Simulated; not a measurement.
**Ionising magnesium step by step, Mg to Mg¹¹⁺**

Wanted: the ionisation ladder of magnesium and its errors against NIST. Each value is a difference of total energies (Δ-SCF).

Program: a radial shooting solver on a logarithmic mesh, Libxc functionals. Level of theory: non-relativistic Kohn-Sham, BLYP, spin-polarised, spherical densities, point nucleus; open shells are filled with parallel spins first. These are calculated values, not measurements, unless marked.

**Experimental background.**

NIST Atomic Spectra Database reports: ionisation energy of Mg 7.64624 eV; ionisation energy of Mg⁺ 15.0353 eV; ionisation energy of Mg²⁺ 80.1436 eV.

The runs below are set against these values where they give the same quantity.

## (1) What is computed

| Property | Result |
| --- | --- |
| element | magnesium (Z = 12) |
| charges | 0 to 11 |
| first configuration | [Ne] 3s2 |
| last configuration | 1s1 |

The outer shells:

Mg
```
[Ne] core
3s [↑↓]
```

Mg¹¹⁺
```
1s [↑ ]
```

In the logs a row gives level, spin channel, occupation and eigenvalue; Etot, Ekin, Encl (electron-nucleus), Eh (Hartree) and Exc are energies, all in hartree; err is the last residual, it the number of iterations.

## (2) Mg, [Ne] 3s2

The run's settings:

```text
Z 12
configuration [Ne] 3s2
relativity non-relativistic
functional b88,lyp
spin polarised
nucleus point
```

Log:

```text
1s      1   1.0000         -46.23862932
2s      1   1.0000          -2.91364027
2p      1   3.0000          -1.71150659
3s      1   1.0000          -0.16777115
1s      2   1.0000         -46.23862932
2s      2   1.0000          -2.91364027
2p      2   3.0000          -1.71150659
3s      2   1.0000          -0.16777115
Etot -200.09264302457686
Ekin 199.75188927744944
Encl -479.26165975542494
Eh 95.86458408233571
Exc -16.44745662893707
err 1.7384779032973666e-09
it 13
```

The top filled level is 3s, -4.565 eV.

Radial moments (bohr):

```tsv
level	occupation	energy (eV)	<r>	outermost maximum (interpolated)	90 % within	nodes
1s	2	-1258.2	0.1309	0.0854	0.234	0
2s	2	-79.284	0.6998	0.548	1.11	1
2p	6	-46.572	0.6903	0.478	1.18	0
3s	2	-4.565	3.141	2.51	4.89	2
```

The radial density on a logarithmic grid:

```tsv
r (bohr)	4πr²ρ (e/bohr)
0.00537	0.3501
0.00783	0.7001
0.0114	1.363
0.0165	2.519
0.0240	4.462
0.0349	7.287
0.0509	10.59
0.0741	13.02
0.107	12.83
0.156	9.868
0.227	7.475
0.331	8.858
0.478	11.04
0.696	9.019
1.01	4.153
1.48	1.246
2.13	0.7583
3.11	0.6264
4.53	0.2530
6.59	0.03813
9.53	0.001725
```

## (3) Mg⁺, [Ne] 3s1

The run's settings:

```text
Z 12
configuration [Ne] 3s1 3p0 4s0
relativity non-relativistic
functional b88,lyp
spin polarised
nucleus point
```

Log:

```text
1s      1   1.0000         -46.57675462
2s      1   1.0000          -3.24726490
2p      1   3.0000          -2.04479869
3s      1   1.0000          -0.43448730
3p      1   0.0000          -0.27064791
4s      1   0.0000          -0.12533350
1s      2   1.0000         -46.57348710
2s      2   1.0000          -3.24253832
2p      2   3.0000          -2.03988057
3s      2   0.0000          -0.38962116
3p      2   0.0000          -0.22629115
4s      2   0.0000          -0.11165805
Etot -199.81231273294964
Ekin 199.48374932782164
Encl -475.14222868603383
Eh 92.11859356810348
Exc -16.27242694284095
err 1.4834049488138437e-09
it 14
```

E(Mg⁺) − E(Mg) = 7.628 eV. The top filled level is 3s up, -11.823 eV.

## (4) Mg²⁺, [Ne]

The run's settings:

```text
Z 12
configuration [Ne]
relativity non-relativistic
functional b88,lyp
spin polarised
nucleus point
```

Log:

```text
1s      1   1.0000         -46.99774151
2s      1   1.0000          -3.65646098
2p      1   3.0000          -2.45306664
1s      2   1.0000         -46.99774151
2s      2   1.0000          -3.65646098
2p      2   3.0000          -2.45306664
Etot -199.24477771956424
Ekin 198.91671286088635
Encl -469.90109518661154
Eh 87.79651995801919
Exc -16.056915351858276
err 2.062868034759411e-10
it 15
```

Removing an electron from Mg⁺ costs 15.443 eV. 2p is the highest filled level (-66.751 eV).

## (5) Mg³⁺, [He] 2s2 2p5

The run's settings:

```text
Z 12
configuration [He] 2s2 2p5
relativity non-relativistic
functional b88,lyp
spin polarised
nucleus point
```

Log:

```text
1s      1   1.0000         -48.37560257
2s      1   1.0000          -4.76880187
2p      1   3.0000          -3.58629090
1s      2   1.0000         -48.32887954
2s      2   1.0000          -4.67097169
2p      2   2.0000          -3.48136336
Etot -196.28556037422587
Ekin 195.99232404034774
Encl -453.86555099739
Eh 76.71671124799224
Exc -15.12904466517583
err 1.2372960809397646e-09
it 14
```

Removing an electron from Mg²⁺ costs 80.524 eV. The top filled level is 2p down, -94.733 eV.

## (6) Mg⁴⁺, [He] 2s2 2p4

The run's settings:

```text
Z 12
configuration [He] 2s2 2p4
relativity non-relativistic
functional b88,lyp
spin polarised
nucleus point
```

Log:

```text
1s      1   1.0000         -49.92932315
2s      1   1.0000          -5.98102316
2p      1   3.0000          -4.83884942
1s      2   1.0000         -49.82444639
2s      2   1.0000          -5.75913767
2p      2   1.0000          -4.59694834
Etot -192.2529303323869
Ekin 192.0028425680656
Encl -435.73133000153325
Eh 65.65802446134049
Exc -14.182467360259738
err 6.562133677944569e-10
it 14
```

Ionisation energy of Mg³⁺: 109.73 eV. 2p down is the highest filled level (-125.09 eV).

## (7) Mg⁵⁺, [He] 2s2 2p3

The run's settings:

```text
Z 12
configuration [He] 2s2 2p3 3s0 3p0
relativity non-relativistic
functional b88,lyp
spin polarised
nucleus point
```

Log:

```text
1s      1   1.0000         -51.64901809
2s      1   1.0000          -7.28137737
2p      1   3.0000          -6.19990171
3s      1   0.0000          -2.36426379
3p      1   0.0000          -2.07995158
1s      2   1.0000         -51.47034922
2s      2   1.0000          -6.90150102
2p      2   0.0000          -5.77917397
3s      2   0.0000          -2.30407940
3p      2   0.0000          -2.01849337
Etot -187.069226851024
Ekin 186.87829310743015
Encl -415.58922349537545
Eh 54.913181761630085
Exc -13.271478224708796
err 3.46547226227791e-10
it 13
```

Removing an electron from Mg⁴⁺ costs 141.06 eV. The top filled level is 2p up, -168.71 eV.

## (8) Mg⁶⁺, [He] 2s2 2p2

The run's settings:

```text
Z 12
configuration [He] 2s2 2p2 3s0 3p0
relativity non-relativistic
functional b88,lyp
spin polarised
nucleus point
```

Log:

```text
1s      1   1.0000         -53.53656057
2s      1   1.0000          -8.59778396
2p      1   2.0000          -7.58715788
3s      1   0.0000          -3.04913440
3p      1   0.0000          -2.76471609
1s      2   1.0000         -53.39842211
2s      2   1.0000          -8.29404193
2p      2   0.0000          -7.24799644
3s      2   0.0000          -2.99192747
3p      2   0.0000          -2.70466694
Etot -180.18237291842905
Ekin 180.01003191896697
Encl -392.7749544149195
Eh 44.513292264945136
Exc -11.930742687421692
err 2.1342706033610095e-10
it 13
```

E(Mg⁶⁺) − E(Mg⁵⁺) = 187.40 eV. The top filled level is 2p up, -206.46 eV.

## (9) Mg⁷⁺, [He] 2s2 2p1

The run's settings:

```text
Z 12
configuration [He] 2s2 2p1
relativity non-relativistic
functional b88,lyp
spin polarised
nucleus point
```

Log:

```text
1s      1   1.0000         -55.57384273
2s      1   1.0000          -9.96866727
2p      1   1.0000          -9.04335691
1s      2   1.0000         -55.49199732
2s      2   1.0000          -9.77884902
2p      2   0.0000          -8.83109584
Etot -171.87171483865163
Ekin 171.72309355072161
Encl -367.9364629830598
Eh 34.941368439560144
Exc -10.599713845873566
err 3.333389892358376e-10
it 13
```

E(Mg⁷⁺) − E(Mg⁶⁺) = 226.14 eV. 2p up is the highest filled level (-246.08 eV).

## (10) Mg⁸⁺, [He] 2s2

The run's settings:

```text
Z 12
configuration [He] 2s2
relativity non-relativistic
functional b88,lyp
spin polarised
nucleus point
```

Log:

```text
1s      1   1.0000         -57.74376205
2s      1   1.0000         -11.35687321
1s      2   1.0000         -57.74376205
2s      2   1.0000         -11.35687321
Etot -162.0856663650903
Ekin 161.9678014329241
Encl -341.1424423391764
Eh 26.437188811622313
Exc -9.348214270460307
err 1.0633277949691277e-10
it 13
```

Removing an electron from Mg⁷⁺ costs 266.29 eV. Highest occupied level: 2s at -309.04 eV.

## (11) Mg⁹⁺, [He] 2s1

The run's settings:

```text
Z 12
configuration [He] 2s1 2p0 3s0
relativity non-relativistic
functional b88,lyp
spin polarised
nucleus point
```

Log:

```text
1s      1   1.0000         -59.87623139
2s      1   1.0000         -12.89955705
2p      1   0.0000         -12.15457105
3s      1   0.0000          -5.28425556
1s      2   1.0000         -59.78381620
2s      2   0.0000         -12.45595970
2p      2   0.0000         -11.77719601
3s      2   0.0000          -5.26609593
Etot -150.13592851697732
Ekin 150.06395159962236
Encl -311.6994466543432
Eh 19.831854403130663
Exc -8.332287865387132
err 3.449009095518307e-11
it 13
```

Removing an electron from Mg⁸⁺ costs 325.17 eV. Highest occupied level: 2s up at -351.01 eV.

## (12) Mg¹⁰⁺, [He]

The run's settings:

```text
Z 12
configuration [He]
relativity non-relativistic
functional b88,lyp
spin polarised
nucleus point
```

Log:

```text
1s      1   1.0000         -62.02250395
1s      2   1.0000         -62.02250395
Etot -136.60636698045585
Ekin 136.55595972847846
Encl -280.43323058912904
Eh 14.535263679535323
Exc -7.26435979934058
err 7.702242357923723e-10
it 13
```

Ionisation energy of Mg⁹⁺: 368.16 eV. Highest occupied level: 1s at -1687.7 eV.

## (13) Mg¹¹⁺, 1s1

The run's settings:

```text
Z 12
configuration 1s1 2s0 2p0
relativity non-relativistic
functional b88,lyp
spin polarised
nucleus point
```

Log:

```text
1s      1   1.0000         -69.21567058
2s      1   0.0000         -16.29199915
2p      1   0.0000         -16.04811807
Etot -71.96765910347756
Ekin 71.96765910158868
Encl -143.96706149613192
Eh 3.7452701195059372
Exc -3.7135268284402585
err 1.8972517594502126e-09
it 9
```

Removing an electron from Mg¹⁰⁺ costs 1758.9 eV. Highest occupied level: 1s up at -1883.5 eV.

## (14) Summary of results

```tsv
species	configuration	Δ-SCF (eV)	−ε(HOMO) (eV)	NIST (eV)	error (%)
Mg	[Ne] 3s2	7.628	4.565	7.646 (exp.)	-0.2
Mg⁺	[Ne] 3s1	15.443	11.823	15.035 (exp.)	+2.7
Mg²⁺	[Ne]	80.524	66.751	80.144 (exp.)	+0.5
Mg³⁺	[He] 2s2 2p5	109.73	94.733	109.27 (semi-emp.)	+0.4
Mg⁴⁺	[He] 2s2 2p4	141.06	125.09	141.33 (semi-emp.)	-0.2
Mg⁵⁺	[He] 2s2 2p3	187.40	168.71	186.8 (semi-emp.)	+0.3
Mg⁶⁺	[He] 2s2 2p2	226.14	206.46	225.0 (semi-emp.)	+0.5
Mg⁷⁺	[He] 2s2 2p1	266.29	246.08	265.92 (semi-emp.)	+0.1
Mg⁸⁺	[He] 2s2	325.17	309.04	327.99 (semi-emp.)	-0.9
Mg⁹⁺	[He] 2s1	368.16	351.01	367.49 (theory)	+0.2
Mg¹⁰⁺	[He]	1758.9	1687.7	1761.8 (theory)	-0.2
Mg¹¹⁺	1s1	1958.3	1883.5	1962.7 (theory)	-0.2
```

In words: Reference values: NIST Atomic Spectra Database (exp. measured, semi-emp. semi-empirical, theory a theoretical value adopted there). Per unit of the charge left behind, the cost jumps most at Mg¹⁰⁺ ([He]): from 368.16 to 1758.9 eV. There the highest level belongs to another shell. The Δ-SCF values miss the measured or semi-empirical entries by +0.4 % in the signed mean; the largest miss is +2.7 % (Mg⁺). Minus the highest eigenvalue gives 60 to 96 % of the Δ-SCF value along the ladder. Open shells are spherical and high-spin; term and fine-structure splittings are not resolved.

Timing: 12 timed runs behind this took 0.02 to 2.8 s of wall time each (median 0.04 s), on one thread (processor not recorded).
